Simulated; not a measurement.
**WGe+ (quartet): PBE, BLYP, r2SCAN, B97M-V, PBE0, B3LYP, wB97M-V, B2PLYP over vertical gaps between states, def2-QZVPP**

How well do these functionals follow the top wave-function level for WGe+ (quartet) over vertical gaps between states?

Program: an electronic-structure code, Gaussian basis. Level of theory: def2-QZVPP, all electrons in the functionals, frozen cores in the correlation of double hybrids and RPA. These are calculated values, not measurements.

The runs, in order: PBE, BLYP, r2SCAN, B97M-V, PBE0, B3LYP, wB97M-V, B2PLYP, at charge 1, quartet; charge 1, doublet; charge 1, sextet.

6 further runs of the same task are left out: 6 set aside as unsound or not needed.

### 1 The geometry

The geometry is a PBE0/def2-TZVP stationary point (not a proven minimum). No spin-orbit coupling is included. Elements past krypton take def2 core potentials. The filled d shell of Ge may be among the frozen orbitals whatever the setting's name suggests.

2 atoms, charge 1, spin multiplicity 4.

Atoms are counted from 1 here; the program's logs count them from 0.

Bond lengths: W1–Ge2 2.456 Å.

Coordinates:

```
W     0.0000    0.0000    0.0000
Ge    0.0000    0.0000    2.4560
```

No dispersion term is added; B97M-V, wB97M-V hold VV10 nonlocal correlation. B3LYP takes the VWN-RPA correlation.

The geometry shown and the zero of energy belong to the point charge 1, quartet. The yardstick, RCCSD(T), and other wave-function levels (R restricted, U unrestricted, valence and pair active spaces) come from earlier runs.

### 2 PBE, charge 1, quartet

in.yaml reads:

```yaml
crystal:
  periodic: [false, false, false]
  atoms:
    - {symbol: W, position_ang: [0.000000, 0.000000, 0.000000]}
    - {symbol: Ge, position_ang: [0.000000, 0.000000, 2.456000]}
basis:
  gaussian: {orbitals: "def2-QZVPP.json"}
total_charge: 1
magnetization: {spin_polarized: true, initial_magnetization: 3}
hamiltonian: {xc: {name: PBE}}
output: {orbitals: {seedname: orbitals}}
```

Command:

```bash
$ dft run in.yaml --threads 2 --pin off --events-out ev --progress --plain --max-ram 24576MiB --backend cuda --devices 0, --max-vram 18GiB
```

The log of the run, cut to the lines that bear on the results:

```text
Functional definition: PBE
  name "PBE"
  cite "Perdew, Burke & Ernzerhof, Phys. Rev. Lett. 77, 3865 (1996) doi:10.1103/PhysRevLett.77.3865"
  parent pbe
[...]
920 factors; their error is unknown
[...]
mean field -58326.21779076 eV, -2143.4489688800 hartree, gradient 5.6e-6 eV, S^2 4.363552; 29 other end points of the search recorded, 0 dependent functions left out
reference -58326.21782658 eV, -2143.4489701963 hartree; 24, 21 occupied and 146, 149 virtual orbitals, 920 factors
Total energy: -58326.21782658 eV, -2143.4489701963 hartree
```

Wall time 22 s (1 × H100 (card shared with other runs) with 2 threads of AMD EPYC 7R13, shared host); peak host memory 0.86 GiB.

From the report: ⟨S²⟩ of the determinant 4.364 (pure quartet: 3.75). The determinant of PBE (⟨S²⟩ 4.36) is far from a pure spin state, so its energy mixes those of several spin states; that is harmless only where they are near-degenerate.

### 3 PBE, charge 1, doublet

in.yaml: that of step 2 with these lines changed.

```diff
@@ -8,3 +8,3 @@
 total_charge: 1
-magnetization: {spin_polarized: true, initial_magnetization: 3}
+magnetization: {spin_polarized: true, initial_magnetization: 1}
 hamiltonian: {xc: {name: PBE}}
```

Same command.

The log of the run, cut to the lines that bear on the results:

```text
Functional definition: PBE
  name "PBE"
  cite "Perdew, Burke & Ernzerhof, Phys. Rev. Lett. 77, 3865 (1996) doi:10.1103/PhysRevLett.77.3865"
  parent pbe
[...]
920 factors; their error is unknown
[...]
mean field -58325.77647817 eV, -2143.4327509416 hartree, gradient 2.4e-6 eV, S^2 2.370515; 31 other end points of the search recorded, 0 dependent functions left out
reference -58325.77651339 eV, -2143.4327522358 hartree; 23, 22 occupied and 147, 148 virtual orbitals, 920 factors
Total energy: -58325.77651339 eV, -2143.4327522358 hartree
```

Run time: 35 s. Hardware: 1 × H100 (card shared with other runs) with 2 threads of AMD EPYC 7R13, shared host; peak host memory 0.87 GiB.

From the report: ⟨S²⟩ of the determinant 2.371 (pure doublet: 0.75). The determinant of PBE (⟨S²⟩ 2.37) is far from a pure spin state, so its energy mixes those of several spin states; that is harmless only where they are near-degenerate.

From charge 1, quartet: +0.441 eV.

### 4 PBE, charge 1, sextet

in.yaml: that of step 3 with these lines changed.

```diff
@@ -8,3 +8,3 @@
 total_charge: 1
-magnetization: {spin_polarized: true, initial_magnetization: 1}
+magnetization: {spin_polarized: true, initial_magnetization: 5}
 hamiltonian: {xc: {name: PBE}}
```

The command is unchanged.

The log of the run:

```text
Functional definition: PBE
  name "PBE"
  cite "Perdew, Burke & Ernzerhof, Phys. Rev. Lett. 77, 3865 (1996) doi:10.1103/PhysRevLett.77.3865"
  parent pbe
  parameter kappa = 0.804
  parameter beta = 0.06672455060314922
  exchange = pbe_x(kappa = kappa, mu = beta*pi^2/3)
  correlation = pbe_c(beta = beta)
920 factors; their error is unknown
mean field evaluation 1: about -58312.9999 eV, gradient 4.9e1 eV
mean field evaluation 2: about -58202.3877 eV, gradient 1.1e2 eV
mean field evaluation 4: about -58320.3137 eV, gradient 3.1e1 eV
mean field evaluation 8: about -58326.8436 eV, gradient 5.1e-1 eV
mean field evaluation 16: about -58326.8354 eV, gradient 3.1e-4 eV
mean field evaluation 32: about -58323.2060 eV, gradient 1.4e1 eV
mean field evaluation 64: about -58324.7580 eV, gradient 1.9e0 eV
mean field -58326.83544266 eV, -2143.4716671686 hartree, gradient 1.4e-5 eV, S^2 8.766108; 6 other end points of the search recorded, 0 dependent functions left out
reference -58326.83548101 eV, -2143.4716685780 hartree; 25, 20 occupied and 145, 150 virtual orbitals, 920 factors
Total energy: -58326.83548101 eV, -2143.4716685780 hartree
```

It took 8.5 s on 1 × H100 (card shared with other runs) with 2 threads of AMD EPYC 7R13, shared host; peak host memory 0.82 GiB.

From the report: ⟨S²⟩ of the determinant 8.766 (pure sextet: 8.75).

From charge 1, quartet: -0.618 eV.

### 5 BLYP, charge 1, quartet

in.yaml: that of step 4 with these lines changed.

```diff
@@ -8,4 +8,3 @@
 total_charge: 1
-magnetization: {spin_polarized: true, initial_magnetization: 5}
-hamiltonian: {xc: {name: PBE}}
-output: {orbitals: {seedname: orbitals}}
+magnetization: {spin_polarized: true, initial_magnetization: 3}
+hamiltonian: {xc: {name: BLYP}}
```

Launched as before.

The log of the run, cut to the lines that bear on the results:

```text
Functional definition: BLYP
  name "BLYP"
  cite "Becke, Phys. Rev. A 38, 3098 (1988) doi:10.1103/PhysRevA.38.3098"
  cite "Lee, Yang & Parr, Phys. Rev. B 37, 785 (1988) doi:10.1103/PhysRevB.37.785"
[...]
920 factors; their error is unknown
[...]
mean field -58335.34716771 eV, -2143.7844672947 hartree, gradient 4.1e-6 eV, S^2 4.283596; 31 other end points of the search recorded, 0 dependent functions left out
reference -58335.34742198 eV, -2143.7844766392 hartree; 24, 21 occupied and 146, 149 virtual orbitals, 920 factors
Total energy: -58335.34742198 eV, -2143.7844766392 hartree
```

Run time: 36 s. Hardware: 1 × H100 (card shared with other runs) with 2 threads of AMD EPYC 7R13, shared host; peak host memory 0.86 GiB.

From the report: ⟨S²⟩ of the determinant 4.284 (pure quartet: 3.75). The determinant of BLYP (⟨S²⟩ 4.28) is far from a pure spin state, so its energy mixes those of several spin states; that is harmless only where they are near-degenerate.

### 6 BLYP, charge 1, doublet

in.yaml: that of step 5 with these lines changed.

```diff
@@ -8,3 +8,3 @@
 total_charge: 1
-magnetization: {spin_polarized: true, initial_magnetization: 3}
+magnetization: {spin_polarized: true, initial_magnetization: 1}
 hamiltonian: {xc: {name: BLYP}}
```

The command is unchanged.

The log of the run, cut to the lines that bear on the results:

```text
Functional definition: BLYP
  name "BLYP"
  cite "Becke, Phys. Rev. A 38, 3098 (1988) doi:10.1103/PhysRevA.38.3098"
  cite "Lee, Yang & Parr, Phys. Rev. B 37, 785 (1988) doi:10.1103/PhysRevB.37.785"
[...]
920 factors; their error is unknown
[...]
mean field -58335.00927073 eV, -2143.7720498099 hartree, gradient 4.9e-6 eV, S^2 2.333571; 33 other end points of the search recorded, 0 dependent functions left out
reference -58335.00952575 eV, -2143.7720591816 hartree; 23, 22 occupied and 147, 148 virtual orbitals, 920 factors
Total energy: -58335.00952575 eV, -2143.7720591816 hartree
```

It took 49 s on 1 × H100 (card shared with other runs) with 2 threads of AMD EPYC 7R13, shared host; peak host memory 0.88 GiB.

From the report: ⟨S²⟩ of the determinant 2.334 (pure doublet: 0.75). The determinant of BLYP (⟨S²⟩ 2.33) is far from a pure spin state, so its energy mixes those of several spin states; that is harmless only where they are near-degenerate.

From charge 1, quartet: +0.338 eV.

### 7 BLYP, charge 1, sextet

in.yaml: that of step 6 with these lines changed.

```diff
@@ -8,3 +8,3 @@
 total_charge: 1
-magnetization: {spin_polarized: true, initial_magnetization: 1}
+magnetization: {spin_polarized: true, initial_magnetization: 5}
 hamiltonian: {xc: {name: BLYP}}
```

Same command.

The log of the run, cut to the lines that bear on the results:

```text
Functional definition: BLYP
  name "BLYP"
  cite "Becke, Phys. Rev. A 38, 3098 (1988) doi:10.1103/PhysRevA.38.3098"
  cite "Lee, Yang & Parr, Phys. Rev. B 37, 785 (1988) doi:10.1103/PhysRevB.37.785"
[...]
920 factors; their error is unknown
[...]
mean field -58335.73419908 eV, -2143.7986904354 hartree, gradient 2.7e-5 eV, S^2 8.758732; 7 other end points of the search recorded, 0 dependent functions left out
reference -58335.73445660 eV, -2143.7986998990 hartree; 25, 20 occupied and 145, 150 virtual orbitals, 920 factors
Total energy: -58335.73445660 eV, -2143.7986998990 hartree
```

Run time: 12 s. Hardware: 1 × H100 (card shared with other runs) with 2 threads of AMD EPYC 7R13, shared host; peak host memory 0.83 GiB.

From the report: ⟨S²⟩ of the determinant 8.759 (pure sextet: 8.75).

From charge 1, quartet: -0.387 eV.

### 8 r2SCAN, charge 1, quartet

in.yaml: that of step 7 with these lines changed.

```diff
@@ -8,3 +8,3 @@
 total_charge: 1
-magnetization: {spin_polarized: true, initial_magnetization: 5}
-hamiltonian: {xc: {name: BLYP}}
+magnetization: {spin_polarized: true, initial_magnetization: 3}
+hamiltonian: {xc: {name: r2SCAN}}
```

The command is unchanged.

The log of the run, cut to the lines that bear on the results:

```text
Functional definition: r2SCAN
  name "r2SCAN"
  cite "Furness, Kaplan, Ning, Perdew & Sun, J. Phys. Chem. Lett. 11, 8208 (2020) doi:10.1021/acs.jpclett.0c02405"
  cite "Furness, Kaplan, Ning, Perdew & Sun, J. Phys. Chem. Lett. 11, 9248 (2020) doi:10.1021/acs.jpclett.0c03077"
  parent r2scan
[...]
920 factors; their error is unknown
[...]
mean field -58334.28138039 eV, -2143.7453003334 hartree, gradient 2.8e-6 eV, S^2 4.531312; 29 other end points of the search recorded, 0 dependent functions left out
reference -58334.28139527 eV, -2143.7453008800 hartree; 24, 21 occupied and 146, 149 virtual orbitals, 920 factors
Total energy: -58334.28139527 eV, -2143.7453008800 hartree
```

Run time: 38 s. Hardware: 1 × H100 (card shared with other runs) with 2 threads of AMD EPYC 7R13, shared host; peak host memory 0.89 GiB.

From the report: ⟨S²⟩ of the determinant 4.531 (pure quartet: 3.75). The determinant of r2SCAN (⟨S²⟩ 4.53) is far from a pure spin state, so its energy mixes those of several spin states; that is harmless only where they are near-degenerate.

### 9 r2SCAN, charge 1, doublet

in.yaml: that of step 8 with these lines changed.

```diff
@@ -8,3 +8,3 @@
 total_charge: 1
-magnetization: {spin_polarized: true, initial_magnetization: 3}
+magnetization: {spin_polarized: true, initial_magnetization: 1}
 hamiltonian: {xc: {name: r2SCAN}}
```

Launched as before.

The log of the run, cut to the lines that bear on the results:

```text
Functional definition: r2SCAN
  name "r2SCAN"
  cite "Furness, Kaplan, Ning, Perdew & Sun, J. Phys. Chem. Lett. 11, 8208 (2020) doi:10.1021/acs.jpclett.0c02405"
  cite "Furness, Kaplan, Ning, Perdew & Sun, J. Phys. Chem. Lett. 11, 9248 (2020) doi:10.1021/acs.jpclett.0c03077"
  parent r2scan
[...]
920 factors; their error is unknown
[...]
mean field -58333.89007108 eV, -2143.7309199813 hartree, gradient 2.9e-6 eV, S^2 2.525035; 35 other end points of the search recorded, 0 dependent functions left out
reference -58333.89008605 eV, -2143.7309205316 hartree; 23, 22 occupied and 147, 148 virtual orbitals, 920 factors
Total energy: -58333.89008605 eV, -2143.7309205316 hartree
```

It took 47 s on 1 × H100 (card shared with other runs) with 2 threads of AMD EPYC 7R13, shared host; peak host memory 0.9 GiB.

From the report: ⟨S²⟩ of the determinant 2.525 (pure doublet: 0.75). The determinant of r2SCAN (⟨S²⟩ 2.53) is far from a pure spin state, so its energy mixes those of several spin states; that is harmless only where they are near-degenerate.

From charge 1, quartet: +0.391 eV.

### 10 r2SCAN, charge 1, sextet

in.yaml: that of step 9 with these lines changed.

```diff
@@ -8,3 +8,3 @@
 total_charge: 1
-magnetization: {spin_polarized: true, initial_magnetization: 1}
+magnetization: {spin_polarized: true, initial_magnetization: 5}
 hamiltonian: {xc: {name: r2SCAN}}
```

Launched as before.

The log of the run, cut to the lines that bear on the results:

```text
Functional definition: r2SCAN
  name "r2SCAN"
  cite "Furness, Kaplan, Ning, Perdew & Sun, J. Phys. Chem. Lett. 11, 8208 (2020) doi:10.1021/acs.jpclett.0c02405"
  cite "Furness, Kaplan, Ning, Perdew & Sun, J. Phys. Chem. Lett. 11, 9248 (2020) doi:10.1021/acs.jpclett.0c03077"
  parent r2scan
[...]
920 factors; their error is unknown
[...]
mean field -58334.95111725 eV, -2143.7699127090 hartree, gradient 7.2e-6 eV, S^2 8.783336; 5 other end points of the search recorded, 0 dependent functions left out
reference -58334.95113231 eV, -2143.7699132625 hartree; 25, 20 occupied and 145, 150 virtual orbitals, 920 factors
Total energy: -58334.95113231 eV, -2143.7699132625 hartree
```

Run time: 10 s. Hardware: 1 × H100 (card shared with other runs) with 2 threads of AMD EPYC 7R13, shared host; peak host memory 0.85 GiB.

From the report: ⟨S²⟩ of the determinant 8.783 (pure sextet: 8.75).

From charge 1, quartet: -0.670 eV.

### 11 B97M-V, charge 1, quartet

in.yaml: that of step 10 with these lines changed.

```diff
@@ -8,3 +8,3 @@
 total_charge: 1
-magnetization: {spin_polarized: true, initial_magnetization: 5}
-hamiltonian: {xc: {name: r2SCAN}}
+magnetization: {spin_polarized: true, initial_magnetization: 3}
+hamiltonian: {xc: {name: B97M-V}}
```

The command is unchanged.

The log of the run, cut to the lines that bear on the results:

```text
Functional definition: B97M-V
  name "B97M-V"
  cite "Mardirossian & Head-Gordon, J. Chem. Phys. 142, 074111 (2015) doi:10.1063/1.4907719"
  cite "Becke, J. Chem. Phys. 107, 8554 (1997) doi:10.1063/1.475007"
  cite "Vydrov & Van Voorhis, J. Chem. Phys. 133, 244103 (2010) doi:10.1063/1.3521275"
  # Of w^i u^j: cxij and so on, Table III.
[...]
  gx(w, u) = cx00 + cx01*u + cx02*u^2 + (cx10 + cx11*u)*w
  gss(w, u) = css00 + css02*u^2 + css10*w + (css32*w^3 + css42*w^4)*u^2
  gos(w, u) = cos00 + cos01*u + cos03*u^3 + cos10*w + cos32*w^3*u^2
[...]
      + integral(e_c_pw_mod_opposite_spin*gos(b97_w_opposite, b97_u_opposite)) + vv10(b, c)
920 factors; their error is unknown
[...]
mean field -58322.59900546 eV, -2143.3159809730 hartree, gradient 9.5e-6 eV, S^2 4.240817; 10 other end points of the search recorded, 0 dependent functions left out
reference -58322.59905911 eV, -2143.3159829448 hartree; 24, 21 occupied and 146, 149 virtual orbitals, 920 factors
Total energy: -58322.59905911 eV, -2143.3159829448 hartree
```

It took 35 s on 1 × H100 (card shared with other runs) with 2 threads of AMD EPYC 7R13, shared host; peak host memory 0.97 GiB.

From the report: ⟨S²⟩ of the determinant 4.241 (pure quartet: 3.75).

### 12 B97M-V, charge 1, doublet

in.yaml: that of step 11 with these lines changed.

```diff
@@ -8,3 +8,3 @@
 total_charge: 1
-magnetization: {spin_polarized: true, initial_magnetization: 3}
+magnetization: {spin_polarized: true, initial_magnetization: 1}
 hamiltonian: {xc: {name: B97M-V}}
```

The command is unchanged.

The log of the run, cut to the lines that bear on the results:

```text
Functional definition: B97M-V
  name "B97M-V"
  cite "Mardirossian & Head-Gordon, J. Chem. Phys. 142, 074111 (2015) doi:10.1063/1.4907719"
  cite "Becke, J. Chem. Phys. 107, 8554 (1997) doi:10.1063/1.475007"
  cite "Vydrov & Van Voorhis, J. Chem. Phys. 133, 244103 (2010) doi:10.1063/1.3521275"
  # Of w^i u^j: cxij and so on, Table III.
[...]
  gx(w, u) = cx00 + cx01*u + cx02*u^2 + (cx10 + cx11*u)*w
  gss(w, u) = css00 + css02*u^2 + css10*w + (css32*w^3 + css42*w^4)*u^2
  gos(w, u) = cos00 + cos01*u + cos03*u^3 + cos10*w + cos32*w^3*u^2
[...]
      + integral(e_c_pw_mod_opposite_spin*gos(b97_w_opposite, b97_u_opposite)) + vv10(b, c)
920 factors; their error is unknown
[...]
mean field -58322.05782055 eV, -2143.2960927946 hartree, gradient 3.8e-6 eV, S^2 2.409262; 20 other end points of the search recorded, 0 dependent functions left out
reference -58322.05787508 eV, -2143.2960947987 hartree; 23, 22 occupied and 147, 148 virtual orbitals, 920 factors
Total energy: -58322.05787508 eV, -2143.2960947987 hartree
```

Run time: 61 s. Hardware: 1 × H100 (card shared with other runs) with 2 threads of AMD EPYC 7R13, shared host; peak host memory 0.97 GiB.

From the report: ⟨S²⟩ of the determinant 2.409 (pure doublet: 0.75). The determinant of B97M-V (⟨S²⟩ 2.41) is far from a pure spin state, so its energy mixes those of several spin states; that is harmless only where they are near-degenerate.

From charge 1, quartet: +0.541 eV.

### 13 B97M-V, charge 1, sextet

in.yaml: that of step 12 with these lines changed.

```diff
@@ -8,3 +8,3 @@
 total_charge: 1
-magnetization: {spin_polarized: true, initial_magnetization: 1}
+magnetization: {spin_polarized: true, initial_magnetization: 5}
 hamiltonian: {xc: {name: B97M-V}}
```

The command is unchanged.

The log of the run, cut to the lines that bear on the results:

```text
Functional definition: B97M-V
  name "B97M-V"
  cite "Mardirossian & Head-Gordon, J. Chem. Phys. 142, 074111 (2015) doi:10.1063/1.4907719"
  cite "Becke, J. Chem. Phys. 107, 8554 (1997) doi:10.1063/1.475007"
  cite "Vydrov & Van Voorhis, J. Chem. Phys. 133, 244103 (2010) doi:10.1063/1.3521275"
  # Of w^i u^j: cxij and so on, Table III.
[...]
  gx(w, u) = cx00 + cx01*u + cx02*u^2 + (cx10 + cx11*u)*w
  gss(w, u) = css00 + css02*u^2 + css10*w + (css32*w^3 + css42*w^4)*u^2
  gos(w, u) = cos00 + cos01*u + cos03*u^3 + cos10*w + cos32*w^3*u^2
[...]
      + integral(e_c_pw_mod_opposite_spin*gos(b97_w_opposite, b97_u_opposite)) + vv10(b, c)
920 factors; their error is unknown
[...]
mean field -58323.39245646 eV, -2143.3451397598 hartree, gradient 1.4e-5 eV, S^2 8.782578; 5 other end points of the search recorded, 0 dependent functions left out
reference -58323.39251336 eV, -2143.3451418507 hartree; 25, 20 occupied and 145, 150 virtual orbitals, 920 factors
Total energy: -58323.39251336 eV, -2143.3451418507 hartree
```

Run time: 12 s. Hardware: 1 × H100 (card shared with other runs) with 2 threads of AMD EPYC 7R13, shared host; peak host memory 0.95 GiB.

From the report: ⟨S²⟩ of the determinant 8.783 (pure sextet: 8.75).

From charge 1, quartet: -0.793 eV.

### 14 PBE0, charge 1, quartet

in.yaml: that of step 13 with these lines changed.

```diff
@@ -8,3 +8,4 @@
 total_charge: 1
-magnetization: {spin_polarized: true, initial_magnetization: 5}
-hamiltonian: {xc: {name: B97M-V}}
+magnetization: {spin_polarized: true, initial_magnetization: 3}
+hamiltonian: {xc: {name: PBE0}}
+output: {orbitals: {seedname: orbitals}}
```

Same command.

The log of the run, cut to the lines that bear on the results:

```text
Functional definition: PBE0
  name "PBE0"
  cite "Adamo & Barone, J. Chem. Phys. 110, 6158 (1999) doi:10.1063/1.478522"
  cite "Perdew, Burke & Ernzerhof, Phys. Rev. Lett. 77, 3865 (1996) doi:10.1103/PhysRevLett.77.3865"
  parent pbe
[...]
1022 factors; their error is unknown
[...]
mean field -58326.10786400 eV, -2143.4449291461 hartree, gradient 3.2e-6 eV, S^2 4.438140; 22 other end points of the search recorded, 0 dependent functions left out
reference -58326.10789094 eV, -2143.4449301363 hartree; 24, 21 occupied and 146, 149 virtual orbitals, 1022 factors
Total energy: -58326.10789094 eV, -2143.4449301363 hartree
```

Wall time 27 s (1 × H100 (card shared with other runs) with 2 threads of AMD EPYC 7R13, shared host); peak host memory 0.85 GiB.

From the report: ⟨S²⟩ of the determinant 4.438 (pure quartet: 3.75). The determinant of PBE0 (⟨S²⟩ 4.44) is far from a pure spin state, so its energy mixes those of several spin states; that is harmless only where they are near-degenerate.

### 15 PBE0, charge 1, doublet

in.yaml: that of step 14 with these lines changed.

```diff
@@ -8,3 +8,3 @@
 total_charge: 1
-magnetization: {spin_polarized: true, initial_magnetization: 3}
+magnetization: {spin_polarized: true, initial_magnetization: 1}
 hamiltonian: {xc: {name: PBE0}}
```

Launched as before.

The log of the run, cut to the lines that bear on the results:

```text
Functional definition: PBE0
  name "PBE0"
  cite "Adamo & Barone, J. Chem. Phys. 110, 6158 (1999) doi:10.1063/1.478522"
  cite "Perdew, Burke & Ernzerhof, Phys. Rev. Lett. 77, 3865 (1996) doi:10.1103/PhysRevLett.77.3865"
  parent pbe
[...]
1022 factors; their error is unknown
[...]
mean field -58325.59845980 eV, -2143.4262088872 hartree, gradient 7.9e-6 eV, S^2 2.500341; 23 other end points of the search recorded, 0 dependent functions left out
reference -58325.59848738 eV, -2143.4262099008 hartree; 23, 22 occupied and 147, 148 virtual orbitals, 1022 factors
Total energy: -58325.59848738 eV, -2143.4262099008 hartree
```

It took 39 s on 1 × H100 (card shared with other runs) with 2 threads of AMD EPYC 7R13, shared host; peak host memory 0.84 GiB.

From the report: ⟨S²⟩ of the determinant 2.500 (pure doublet: 0.75). The determinant of PBE0 (⟨S²⟩ 2.50) is far from a pure spin state, so its energy mixes those of several spin states; that is harmless only where they are near-degenerate.

From charge 1, quartet: +0.509 eV.

(Continued in part 2 of 2.)
